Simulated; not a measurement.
# HfSi3: what a guessed cell relaxes into

The task: take a trial cell of HfSi3 to zero force and stress.

Method: DFT PBE, scalar-relativistic, plane waves, PAW.

3 further runs of the same task are left out: 2 that didn't finish, 1 set aside as unsound or not needed.

## (1) The system as given

It takes space group Cmmm (No. 65, orthorhombic). The conventional cell has a = 3.054 Å, b = 4.346 Å, c = 8.710 Å, α = 90.00°, β = 90.00°, γ = 90.00°. Hf (site symmetry mmm) is surrounded by 4 Hf at 2.66 Å and 4 Si at 2.66 Å. Around Si (site symmetry mm2) lie 6 Si at 2.66 Å and 2 Hf at 2.66 Å. Si (site symmetry mmm) is surrounded by 8 Si at 2.66 Å.

As a file:

```
CELL_PARAMETERS angstrom
1.52712 -2.17290 0.00000
1.52712 2.17290 0.00000
0.00000 0.00000 8.71011
ATOMIC_POSITIONS crystal
Hf 0.00000 0.00000 0.00000
Si 0.50000 0.50000 0.75035
Si 0.00000 0.00000 0.50000
Si 0.50000 0.50000 0.24965
```

A structure generator made this guess: species swapped into a database cell of ReMo3 (Cmmm, No. 65), with Hf on the Re sites and Si on the Mo sites. Lengths come from tabulated atomic sizes and are only a guess.

## (2) The guess as it stands, on a coarse mesh

The input, input.yaml:

```yaml
crystal:
  lattice:
    - [1.52712499, -2.17290098, 0.0]
    - [1.52712499, 2.17290098, 0.0]
    - [0.0, 0.0, 8.71011242]
  atoms:
    - { symbol: Hf, position: [0.0, 0.0, 0.0] }
    - { symbol: Si, position: [0.5, 0.5, 0.75034702] }
    - { symbol: Si, position: [0.0, 0.0, 0.5] }
    - { symbol: Si, position: [0.5, 0.5, 0.24965298] }
basis:
  ecutwfc: 420
kpoints:
  mp_grid: { grid: [6, 6, 2] }
hamiltonian:
  xc: pbe
scf:
  occupations: { method: gaussian, width: 0.1 }
  lower_state_search: "off"
output:
  forces: true
  stress: true
  eigenvalues: true
```

Run with:

```console
$ dft run input.yaml --threads 1 --pin off --max-ram 2560MiB --backend cpu --events-out ev --progress --plain --runs-dir out
```

What it wrote (excerpt; [...] marks lines left out):

```text
[...]
SCF converged after 8 iterations
Free energy (F): -17627.032099 eV
[...]
E sigma→0 (E₀):  -17627.027482 eV
Entropy (-TS):   -0.009233 eV (-2.308 meV/atom)
Fermi energy:    15.994908 eV
[...]
--- Forces (eV/Å), atoms counted from 1 ---
  atom   1  Hf     0.00000000     0.00000000     0.00000000
  atom   2  Si     0.00000000     0.00000000    -0.57995538
  atom   3  Si     0.00000000     0.00000000     0.00000000
  atom   4  Si     0.00000000     0.00000000     0.57995538
[...]
--- Stress (GPa, compression-positive) ---
       30.605600       0.000000       0.000000
        0.000000      20.293172       0.000000
        0.000000       0.000000       6.417853
  P = ⅓ Tr σ = 19.1055 GPa (191.055 kbar)
--- Band table (eV; the first three rows and the last of 26) ---
  k-point 0: bands = ["-45.2108", "-14.3520", "-13.0605", "-12.6689", "1.8511", "3.8330", "4.9032", "4.9203", "4.9470", "5.0177", "5.0296", "5.0540", "5.1795", "5.4453", "10.7990", "10.9894", "15.5486", "15.6884", "19.8165", "20.3862", "20.8687", "21.8608", "22.3688"]
[...]
```

It took 4.5 s on 1 thread of Intel Xeon at 2.50GHz (Skylake/Cascade Lake), shared host; peak memory 0.35 GiB.

The probe gives pressure 19.1 GPa, largest force 0.58 eV/Å, gap on this mesh none (metal). A cheap, loose relaxation comes first.

## (3) Rough relaxation on the coarse mesh

input.yaml: that of step 2 with these lines changed.

```diff
@@ -23 +23,6 @@
   eigenvalues: true
+relax:
+  adjacent_minimum: "off"
+  f_tol: 0.04
+  max_steps: 70
+  cell: { stress_tol: 0.4 }
```

Run with:

```console
$ dft run input.yaml --threads 1 --pin off --max-ram 2560MiB --backend cpu --events-out ev --progress --plain --runs-dir out
```

What it wrote:

```text
Warning: RAYON_NUM_THREADS=1 ignored (pool sized by the plan → 1); use --threads N
Engine: dft, x86_64-unknown-linux-gnu
Pseudopotentials: kind: paw
Pseudopotential: Hf, paw, valence charge 26, recommended cutoff 420 eV (normal), Hf.paw
Pseudopotential: Si, paw, valence charge 4, recommended cutoff 420 eV (normal), Si.paw
Functional definition: PBE
  parameter kappa = 0.804
  parameter beta = 0.06672455060314922
  exchange = pbe_x(kappa = kappa, mu = beta*pi^2/3)
  correlation = pbe_c(beta = beta)
Crystal: 4 atoms, lattice volume = 57.805 Å³
Basis set: ecut = 420 eV, 1159 PW (Γ), exchange–correlation on 36×36×120 points (8 copies of the dense FFT grid, shifted against one another)
Bands: 23, of which v1, the nominal top of the filled ones, is band 19 counted from 1 (18 counted from 0)
Symmetry: 8 space group operations
Space group: Cmmm (ITA 65), of the structure as read, at distance tolerance 3.9e-5 Å
k-points: 26 of 72
Non-local potential: Hf, projectors of the file, l = 0: 3, l = 1: 2, l = 2: 2, l = 3: 3
Non-local potential: Si, projectors of the file, l = 0: 2, l = 1: 2, l = 2: 2
PAW form: soft (Blöchl's): semilocal exchange-correlation on the pseudo side does not see the compensation charge
PAW one-centre angular grid: Hf, 590 points (default); XC on 64 Gauss nodes
PAW one-centre angular grid: Si, 110 points (default); XC on 64 Gauss nodes
Initial density: superposition of atomic densities (neutral atoms: chi_scale 0, normalization atom), corrected by the library's trained network
Initial wavefunctions: pseudopotential atomic-orbital guess
Functional: x = pbe(κ = 0.804, μ = 0.2195149727645171), c = pbe(β = 0.06672455060314922)
SCF iter   1: F=—  HF=-17627.069614 eV  |F-HF|=—  |Δ(HF+E_count)|=         —  Δρ=1.01e-2  dr2=4.93e-1  ethr=1.77e-3  ⟨swp⟩=5.7  Hψ=2647  notcnv=0
preconditioner: auto → Kerker (q_TF=auto, 2.544 Å⁻¹)  [metal: Δε(μ)=0.060 eV  Ē_g=10.128 eV  σ=0.100 eV  W_gap=0.32  n_scr=10 (ndim 8)  ℏωp=26.8 eV  f_vac=0.000  D(μ)=2.51/eV (n_scr^D=18)]
SCF iter   2: F=—  HF=-17627.040236 eV  |F-HF|=—  |Δ(HF+E_count)|=   2.94e-2  Δρ=5.26e-3  dr2=1.04e-1  ethr=1.30e-3  ⟨swp⟩=1.0  Hψ=806  notcnv=0
SCF iter   3: F=—  HF=-17627.034458 eV  |F-HF|=—  |Δ(HF+E_count)|=   5.78e-3  Δρ=1.58e-3  dr2=4.13e-3  ethr=2.73e-4  ⟨swp⟩=2.0  Hψ=856  notcnv=0
SCF iter   4: F=—  HF=-17627.032103 eV  |F-HF|=—  |Δ(HF+E_count)|=   2.36e-3  Δρ=8.47e-4  dr2=3.88e-4  ethr=1.09e-5  ⟨swp⟩=2.0  Hψ=1080  notcnv=0
SCF iter   5: F=—  HF=-17627.032073 eV  |F-HF|=—  |Δ(HF+E_count)|=   3.00e-5  Δρ=1.71e-4  dr2=4.94e-5  ethr=1.02e-6  ⟨swp⟩=2.0  Hψ=1077  notcnv=0
SCF iter   6: F=—  HF=-17627.032099 eV  |F-HF|=—  |Δ(HF+E_count)|=   2.57e-5  Δρ=3.67e-5  dr2=1.32e-6  ethr=1.30e-7  ⟨swp⟩=2.1  Hψ=1070  notcnv=0  defer=2
SCF iter   7: F=—  HF=-17627.032099 eV  |F-HF|=—  |Δ(HF+E_count)|=   4.59e-7  Δρ=1.31e-5  dr2=2.36e-7  ethr=3.49e-9  ⟨swp⟩=2.2  Hψ=1087  notcnv=0  defer=2
SCF iter   8: F=-17627.032099 eV  HF=-17627.032099 eV  |F-HF|=3.20e-9  |Δ(HF+E_count)|=   7.53e-8  Δρ=2.27e-6  dr2=4.65e-9  ethr=2.63e-10  ⟨swp⟩=6.5  Hψ=2821  notcnv=0
SCF 1 converged in 8 iterations: F = -17627.032099 eV  dr2 = 4.65e-9
relax step   1: F+E_penalty+E_count = -17627.03209909 eV  Δ(F+E_penalty+E_count) = +0.000e0 eV  max|allowed force component| = 5.800e-1 eV/Å  Δτ_max = 0.0000 Å  P = +19.106 GPa  Ω = 57.805 Å³  (8 SCF iters, dr2 threshold 1.00e-7 eV, accepted)
Crystal: 4 atoms, lattice volume = 62.297 Å³
Basis set: ecut = 420 eV, 1235 PW (Γ), exchange–correlation on 36×36×120 points (8 copies of the dense FFT grid, shifted against one another)
Initial density: handed on by an earlier stage of this run
Initial wavefunctions: those handed on with the density
SCF iter   1: F=—  HF=-17627.795148 eV  |F-HF|=—  |Δ(HF+E_count)|=         —  Δρ=2.16e-2  dr2=3.52e0  ethr=3.10e-3  ⟨swp⟩=6.2  Hψ=2617  notcnv=0
preconditioner: auto → Kerker (q_TF=auto, 2.513 Å⁻¹)  [metal: Δε(μ)=0.022 eV  Ē_g=9.759 eV  σ=0.100 eV  W_gap=0.13  n_scr=10 (ndim 8)  ℏωp=25.8 eV  f_vac=0.000  D(μ)=3.54/eV (n_scr^D=38)]
SCF iter   2: F=—  HF=-17627.625647 eV  |F-HF|=—  |Δ(HF+E_count)|=   1.70e-1  Δρ=6.10e-3  dr2=2.55e-1  ethr=3.10e-3  ⟨swp⟩=1.5  Hψ=824  notcnv=0  defer=1
SCF iter   3: F=—  HF=-17627.606421 eV  |F-HF|=—  |Δ(HF+E_count)|=   1.92e-2  Δρ=3.45e-3  dr2=6.43e-2  ethr=6.72e-4  ⟨swp⟩=2.0  Hψ=915  notcnv=0  defer=7
SCF iter   4: F=—  HF=-17627.594854 eV  |F-HF|=—  |Δ(HF+E_count)|=   1.16e-2  Δρ=1.90e-3  dr2=1.07e-2  ethr=1.69e-4  ⟨swp⟩=2.0  Hψ=823  notcnv=0  defer=7
SCF iter   5: F=—  HF=-17627.593647 eV  |F-HF|=—  |Δ(HF+E_count)|=   1.21e-3  Δρ=9.34e-4  dr2=1.79e-3  ethr=2.81e-5  ⟨swp⟩=2.1  Hψ=1003  notcnv=0  defer=7
SCF iter   6: F=—  HF=-17627.593317 eV  |F-HF|=—  |Δ(HF+E_count)|=   3.29e-4  Δρ=1.90e-4  dr2=6.25e-5  ethr=4.72e-6  ⟨swp⟩=2.0  Hψ=941  notcnv=0  defer=7
SCF iter   7: F=—  HF=-17627.593361 eV  |F-HF|=—  |Δ(HF+E_count)|=   4.38e-5  Δρ=7.21e-5  dr2=6.44e-6  ethr=1.65e-7  ⟨swp⟩=2.1  Hψ=950  notcnv=0  defer=7
SCF iter   8: F=—  HF=-17627.593358 eV  |F-HF|=—  |Δ(HF+E_count)|=   3.36e-6  Δρ=3.85e-5  dr2=2.29e-6  ethr=1.69e-8  ⟨swp⟩=2.0  Hψ=829  notcnv=0  defer=7
SCF iter   9: F=-17627.593357 eV  HF=-17627.593357 eV  |F-HF|=1.12e-7  |Δ(HF+E_count)|=   2.10e-7  Δρ=7.15e-6  dr2=1.21e-7  ethr=1.05e-9  ⟨swp⟩=4.8  Hψ=3006  notcnv=0
the search or the solves at the SCF's close seem to have found levels that the self-consistency loop had missed (the run counts 1). By its estimate they hold under 1e-12 electrons; where the run keeps them, the occupations were computed again with them
SCF 2 converged in 9 iterations: F = -17627.593357 eV  dr2 = 1.21e-7
relax step   2: F+E_penalty+E_count = -17627.59335734 eV  Δ(F+E_penalty+E_count) = -5.613e-1 eV  max|allowed force component| = 2.220e-1 eV/Å  Δτ_max = 0.0322 Å  P = +6.373 GPa  Ω = 62.297 Å³  energy of the carried Pulay correction = -1.278e-3 eV  (9 SCF iters, dr2 threshold 4.00e-7 eV, accepted)
Crystal: 4 atoms, lattice volume = 64.241 Å³
Basis set: ecut = 420 eV, 1259 PW (Γ), exchange–correlation on 36×36×120 points (8 copies of the dense FFT grid, shifted against one another)
iter 1 solved again at ethr=1.13e-3 eV; its pass at ethr=3.10e-3 eV (dr2=4.28e-1 eV) is discarded
SCF iter   1: F=—  HF=-17627.958207 eV  |F-HF|=—  |Δ(HF+E_count)|=         —  Δρ=9.55e-3  dr2=4.30e-1  ethr=1.13e-3  ⟨swp⟩=1.1  Hψ=3556  notcnv=0
preconditioner: auto → Kerker (q_TF=auto, 2.500 Å⁻¹)  [metal: Δε(μ)=0.088 eV  Ē_g=9.824 eV  σ=0.100 eV  W_gap=0.45  n_scr=18 (ndim 8)  ℏωp=25.4 eV  f_vac=0.000  D(μ)=2.28/eV (n_scr^D=18)]
SCF iter   2: F=—  HF=-17627.927040 eV  |F-HF|=—  |Δ(HF+E_count)|=   3.12e-2  Δρ=3.57e-3  dr2=4.63e-2  ethr=1.13e-3  ⟨swp⟩=1.7  Hψ=648  notcnv=0
preconditioner: auto → Resta (q_TF=auto, 2.500 Å⁻¹)  ε∞=7.6  [insulator: Δε(μ)=0.100 eV  Ē_g=9.858 eV  σ=0.100 eV  W_gap=0.51  n_scr=18 (ndim 8)  ℏωp=25.4 eV  f_vac=0.000  D(μ)=2.05/eV (n_scr^D=10)  ε∞_Penn≈7.6]
SCF iter   3: F=—  HF=-17627.921551 eV  |F-HF|=—  |Δ(HF+E_count)|=   5.49e-3  Δρ=1.34e-3  dr2=1.55e-3  ethr=1.22e-4  ⟨swp⟩=2.0  Hψ=987  notcnv=0
SCF iter   4: F=—  HF=-17627.920813 eV  |F-HF|=—  |Δ(HF+E_count)|=   7.38e-4  Δρ=6.68e-4  dr2=8.26e-4  ethr=4.07e-6  ⟨swp⟩=2.4  Hψ=1248  notcnv=0
SCF iter   5: F=—  HF=-17627.920619 eV  |F-HF|=—  |Δ(HF+E_count)|=   1.94e-4  Δρ=1.78e-4  dr2=2.02e-5  ethr=2.17e-6  ⟨swp⟩=2.1  Hψ=974  notcnv=0
SCF iter   6: F=—  HF=-17627.920654 eV  |F-HF|=—  |Δ(HF+E_count)|=   3.49e-5  Δρ=5.03e-5  dr2=3.00e-6  ethr=5.32e-8  ⟨swp⟩=2.6  Hψ=1275  notcnv=0
SCF iter   7: F=—  HF=-17627.920654 eV  |F-HF|=—  |Δ(HF+E_count)|=   2.66e-7  Δρ=1.41e-5  dr2=5.56e-7  ethr=7.90e-9  ⟨swp⟩=2.0  Hψ=1087  notcnv=0
SCF iter   8: F=-17627.920654 eV  HF=-17627.920654 eV  |F-HF|=1.17e-7  |Δ(HF+E_count)|=   1.70e-8  Δρ=5.14e-6  dr2=1.12e-7  ethr=1.05e-9  ⟨swp⟩=5.8  Hψ=2661  notcnv=0
SCF 3 converged in 8 iterations: F = -17627.920654 eV  dr2 = 1.12e-7
relax step   3: F+E_penalty+E_count = -17627.92065374 eV  Δ(F+E_penalty+E_count) = -3.273e-1 eV  max|allowed force component| = 1.716e-1 eV/Å  Δτ_max = 0.0176 Å  P = +1.212 GPa  Ω = 64.241 Å³  energy of the carried Pulay correction = -1.803e-3 eV  (8 SCF iters, dr2 threshold 4.00e-7 eV, accepted)
[... from here on, the SCF cycles and remarks between the steps are left out ...]
relax step   4: F+E_penalty+E_count = -17628.19744412 eV  Δ(F+E_penalty+E_count) = -2.768e-1 eV  max|allowed force component| = 3.149e-1 eV/Å  Δτ_max = 0.0286 Å  P = -0.395 GPa  Ω = 65.495 Å³  energy of the carried Pulay correction = -2.132e-3 eV  (8 SCF iters, dr2 threshold 4.00e-7 eV, accepted)
relax step   5: F+E_penalty+E_count = -17628.25454357 eV  Δ(F+E_penalty+E_count) = -5.710e-2 eV  max|allowed force component| = 2.658e-2 eV/Å  Δτ_max = 0.0531 Å  P = +0.472 GPa  Ω = 65.414 Å³  energy of the carried Pulay correction = -2.111e-3 eV  (8 SCF iters, dr2 threshold 4.00e-7 eV, accepted)
relax step   6: F+E_penalty+E_count = -17628.27842992 eV  Δ(F+E_penalty+E_count) = -2.389e-2 eV  max|allowed force component| = 9.157e-3 eV/Å  Δτ_max = 0.0003 Å  P = +0.550 GPa  Ω = 65.109 Å³  energy of the carried Pulay correction = -2.031e-3 eV  (6 SCF iters, dr2 threshold 4.00e-7 eV, accepted)
relax step   7: F+E_penalty+E_count = -17628.30600941 eV  Δ(F+E_penalty+E_count) = -2.758e-2 eV  max|allowed force component| = 1.537e-1 eV/Å  Δτ_max = 0.0034 Å  P = +0.579 GPa  Ω = 64.677 Å³  energy of the carried Pulay correction = -1.918e-3 eV  (6 SCF iters, dr2 threshold 4.00e-7 eV, accepted)
relax step   8: F+E_penalty+E_count = -17628.30563532 eV  Δ(F+E_penalty+E_count) = +3.741e-4 eV  max|allowed force component| = 8.169e-3 eV/Å  Δτ_max = 0.0268 Å  P = +0.720 GPa  Ω = 63.968 Å³  energy of the carried Pulay correction = -1.730e-3 eV  (8 SCF iters, dr2 threshold 4.00e-7 eV, rejected (line search))
relax step   9: F+E_penalty+E_count = -17628.32251125 eV  Δ(F+E_penalty+E_count) = -1.650e-2 eV  max|allowed force component| = 2.321e-2 eV/Å  Δτ_max = 0.0192 Å  P = -0.063 GPa  Ω = 64.698 Å³  energy of the carried Pulay correction = -1.924e-3 eV  (10 SCF iters, accepted)
relax step  10: F+E_penalty+E_count = -17628.32281390 eV  Δ(F+E_penalty+E_count) = -3.027e-4 eV  max|allowed force component| = 1.961e-2 eV/Å  Δτ_max = 0.0037 Å  P = +0.064 GPa  Ω = 64.569 Å³  energy of the carried Pulay correction = -1.889e-3 eV  (7 SCF iters, dr2 threshold 4.00e-7 eV, accepted)
relax step  11: F+E_penalty+E_count = -17628.34094670 eV  Δ(F+E_penalty+E_count) = -1.813e-2 eV  max|allowed force component| = 1.957e-2 eV/Å  Δτ_max = 0.0000 Å  P = +0.376 GPa  Ω = 64.569 Å³  stress off target by 9.34e-1 GPa  SCF on the basis re-selected at this cell (its energy is not comparable with the rows above)  (6 SCF iters)
relax step  12: F+E_penalty+E_count = -17628.34203248 eV  Δ(F+E_penalty+E_count) = -1.086e-3 eV  max|allowed force component| = 3.497e-2 eV/Å  Δτ_max = 0.0031 Å  P = -0.035 GPa  Ω = 64.817 Å³  energy of the carried Pulay correction = -5.156e-5 eV  (5 SCF iters, dr2 threshold 4.00e-7 eV, accepted)
iter 1 solved again at ethr=1.42e-7 eV; its pass at ethr=3.10e-3 eV (dr2=5.39e-5 eV) is discarded
SCF iter   1: F=—  HF=-17628.342015 eV  |F-HF|=—  |Δ(HF+E_count)|=         —  Δρ=1.58e-5  dr2=3.29e-7  ethr=1.42e-7  ⟨swp⟩=3.0  Hψ=4226  notcnv=0
preconditioner: auto → Kerker (q_TF=auto, 2.496 Å⁻¹)  [metal: Δε(μ)=0.080 eV  Ē_g=9.940 eV  σ=0.100 eV  W_gap=0.40  n_scr=18 (ndim 8)  ℏωp=25.3 eV  f_vac=0.000  D(μ)=1.34/eV (n_scr^D=4)]
SCF iter   2: F=—  HF=-17628.342085 eV  |F-HF|=—  |Δ(HF+E_count)|=   7.02e-5  Δρ=7.81e-6  dr2=6.33e-8  ethr=8.66e-10  ⟨swp⟩=2.2  Hψ=1073  notcnv=0
SCF iter   3: F=—  HF=-17628.342085 eV  |F-HF|=—  |Δ(HF+E_count)|=   4.17e-9  Δρ=1.69e-6  dr2=2.87e-9  ethr=1.67e-10  ⟨swp⟩=2.0  Hψ=1051  notcnv=0
SCF iter   4: F=—  HF=-17628.342085 eV  |F-HF|=—  |Δ(HF+E_count)|=   1.11e-9  Δρ=1.62e-6  dr2=3.19e-9  ethr=6.74e-12  ⟨swp⟩=5.0  Hψ=2405  notcnv=0
SCF iter   5: F=-17628.342085 eV  HF=-17628.342085 eV  |F-HF|=1.06e-10  |Δ(HF+E_count)|=  3.17e-10  Δρ=6.47e-7  dr2=2.67e-10  ethr=6.74e-12  ⟨swp⟩=2.9  Hψ=2183  notcnv=0
SCF 13 converged in 5 iterations: F = -17628.342085 eV  dr2 = 2.67e-10
relax step  13: F+E_penalty+E_count = -17628.34208508 eV  Δ(F+E_penalty+E_count) = -5.259e-5 eV  max|allowed force component| = 3.482e-2 eV/Å  Δτ_max = 0.0000 Å  P = -0.035 GPa  Ω = 64.817 Å³  stress off target by 1.56e-1 GPa  SCF on the basis re-selected at this cell (its energy is not comparable with the rows above)  (5 SCF iters)
basis re-selected at this cell: Δ(F+E_penalty+E_count) = -5.259e-5 eV, ΔP = +0.000 GPa vs the last step (what re-selecting the basis moved, of the pressure what is left beyond the Pulay correction that the steps carried, after the strain that the cell walked since its last selection, with what the two solves' SCF thresholds leave and, on support functions, any second-order correction that the steps lacked; it is no measure of the basis error at this ecutwfc). This SCF's stress stands 1.56e-1 GPa from its target on what of the cell is left free (relax.cell.stress_tol is 4.00e-1 GPa) and its largest allowed force component is 3.48e-2 eV/Å (relax.f_tol is 4.00e-2 eV/Å): within both
SCF converged after 5 iterations
Free energy (F): -17628.342085 eV
Harris-Foulkes:  -17628.342085 eV  (|F-HF|=1.06e-10)
Internal energy: -17628.335365 eV  (E = F + TS)
E sigma→0 (E₀):  -17628.338725 eV
Entropy (-TS):   -0.006720 eV (-1.680 meV/atom)
Fermi energy:    13.735365 eV
--- Per-component energies (eV) ---
  E_band       = -13.480086
  E_kinetic    = 549.064235
  E_local      = -8979.502503  (includes V_loc(G=0)·N_el)
  E_nonlocal   = -1168.389449
  E_hartree    = 4290.215311
  E_xc         = -468.554594
  E_vxc        = -410.430308  (∫ρ·V_xc dr)
  E_paw        = -8464.939544  (= ΣΔE_a)
  E_vpaw       = 1415.346262  (= ΣTr[D̂ρ^β])
  E_aug_tail   = 0.000018  (compensation charges beyond the density's cutoff)
  E_ewald      = -3386.228838
  E_smearing   = -0.006720  (= −TS)
  E_closure    = -0.000000  (closes the sum)
  Σ components = -17628.342085   (vs F -17628.342085, Δ=0.00e0)
--- Forces (eV/Å), atoms counted from 1 ---
  atom   1  Hf     0.00000000     0.00000000     0.00000000
  atom   2  Si    -0.00000000     0.00000000     0.03481899
  atom   3  Si    -0.00000000     0.00000000     0.00000000
  atom   4  Si     0.00000000     0.00000000    -0.03481899
  max |Σ_I F_I| component: 1.12e-28 eV/Å
--- Stress (GPa, compression-positive) ---
       -0.155633      -0.000000       0.000000
       -0.000000       0.058237      -0.000000
        0.000000      -0.000000      -0.007958
  P = ⅓ Tr σ = -0.0351 GPa (-0.351 kbar)
--- Band table (eV; the first three rows and the last of 26) ---
  k-point 0: bands = ["-47.6795", "-16.5798", "-16.0375", "-15.8352", "0.7463", "2.3502", "2.3598", "2.3723", "2.3819", "2.3879", "2.4170", "2.4694", "3.3534", "5.1310", "10.9186", "11.0841", "12.9170", "15.4042", "15.7641", "17.1205", "17.5221", "17.7553", "18.7890"]
  k-point 1: bands = ["-47.6795", "-16.5798", "-16.0375", "-15.8352", "0.9497", "2.3507", "2.3598", "2.3723", "2.3819", "2.3890", "2.4170", "2.4694", "2.5313", "7.1318", "7.8319", "12.9210", "13.2394", "14.9325", "16.9454", "17.1101", "17.2189", "17.7796", "18.8274"]
  k-point 2: bands = ["-47.6648", "-16.5474", "-16.2083", "-15.8979", "1.2469", "2.3549", "2.3698", "2.3737", "2.3849", "2.3861", "2.4069", "2.4580", "3.7645", "5.7368", "10.9578", "11.5409", "12.3575", "13.4981", "14.2962", "16.7635", "16.7830", "17.6252", "17.8953"]
  k-point 25: bands = ["-47.5669", "-16.8190", "-16.6104", "-16.3488", "2.3354", "2.3510", "2.3549", "2.3942", "2.4052", "2.4328", "2.4507", "7.2782", "7.7932", "7.9609", "10.1766", "10.2089", "11.1745", "11.3084", "11.5120", "12.6517", "13.2715", "13.9083", "14.6142"]
--- Relaxed structure (11 steps of the walk, 10 accepted, 2 SCFs on fresh bases) ---
  F+E_penalty+E_count = -17628.34208508 eV   max|allowed force component| = 3.482e-2 eV/Å   (the final SCF, on the basis selected at the relaxed cell)
  cell:  # Å, volume = 64.8170 Å³
    - [1.8414053699985562, -2.2752481283893555, 0.0]
    - [1.8414053699985562, 2.2752481283893555, 0.0]
    - [0.0, 0.0, 7.735360778365274]
  atoms:
    - { symbol: Hf, position: [1.0618373223589472e-35, 9.579693056222255e-36, -2.1316558625788967e-19] }
    - { symbol: Si, position: [0.4999999999999999, 0.4999999999999999, 0.7371661755136111] }
    - { symbol: Si, position: [-5.145971189922119e-36, -6.184651357289336e-36, 0.49999999999999994] }
    - { symbol: Si, position: [0.4999999999999999, 0.4999999999999999, 0.26283382448638887] }
```

Run time: 73 s. Hardware: 1 thread of Intel Xeon at 2.50GHz (Skylake/Cascade Lake), shared host; peak memory 0.38 GiB.

Step by step:

| step | energy from step 1 (eV/cell) | largest force component (eV/Å) | pressure (GPa) | volume (Å³) |
| --- | --- | --- | --- | --- |
| 1 | 0.0000 | 0.5800 | 19.11 | 57.81 |
| 2 | -0.5613 | 0.2220 | 6.37 | 62.30 |
| 3 | -0.8886 | 0.1716 | 1.21 | 64.24 |
| 4 | -1.1653 | 0.3149 | -0.39 | 65.50 |
| 5 | -1.2224 | 0.0266 | 0.47 | 65.41 |
| 6 | -1.2463 | 0.0092 | 0.55 | 65.11 |
| 7 | -1.2739 | 0.1537 | 0.58 | 64.68 |
| 8 | -1.2735 | 0.0082 | 0.72 | 63.97 |
| 9 | -1.2904 | 0.0232 | -0.06 | 64.70 |
| 10 | -1.2907 | 0.0196 | 0.06 | 64.57 |
| 11 | -1.3088 | 0.0196 | 0.38 | 64.57 |
| 12 | -1.3099 | 0.0350 | -0.04 | 64.82 |
| 13 | -1.3100 | 0.0348 | -0.04 | 64.82 |

Step 1 is the start. Steps 11, 13 each repeat the geometry before them on a plane-wave basis chosen anew, so the energy can jump there without any move. Step 8 was tried and not accepted.

Lengths and angles in the start's conventional setting:

|  | before | after | change |
| --- | --- | --- | --- |
| a (Å) | 3.054 | 3.683 | +20.6 % |
| b (Å) | 4.346 | 4.550 | +4.7 % |
| c (Å) | 8.710 | 7.735 | -11.2 % |
| volume (Å³/atom) | 14.45 | 16.20 | +12.1 % |
| shortest distance (Å) | 2.656 | 2.599 | -2.1 % |
| space group (0.01 Å) | Cmmm | Cmmm | same |

The run keeps the 8 symmetry operations of the start, so it could not have lowered the symmetry.

(Part 1 of 2 ends here.)
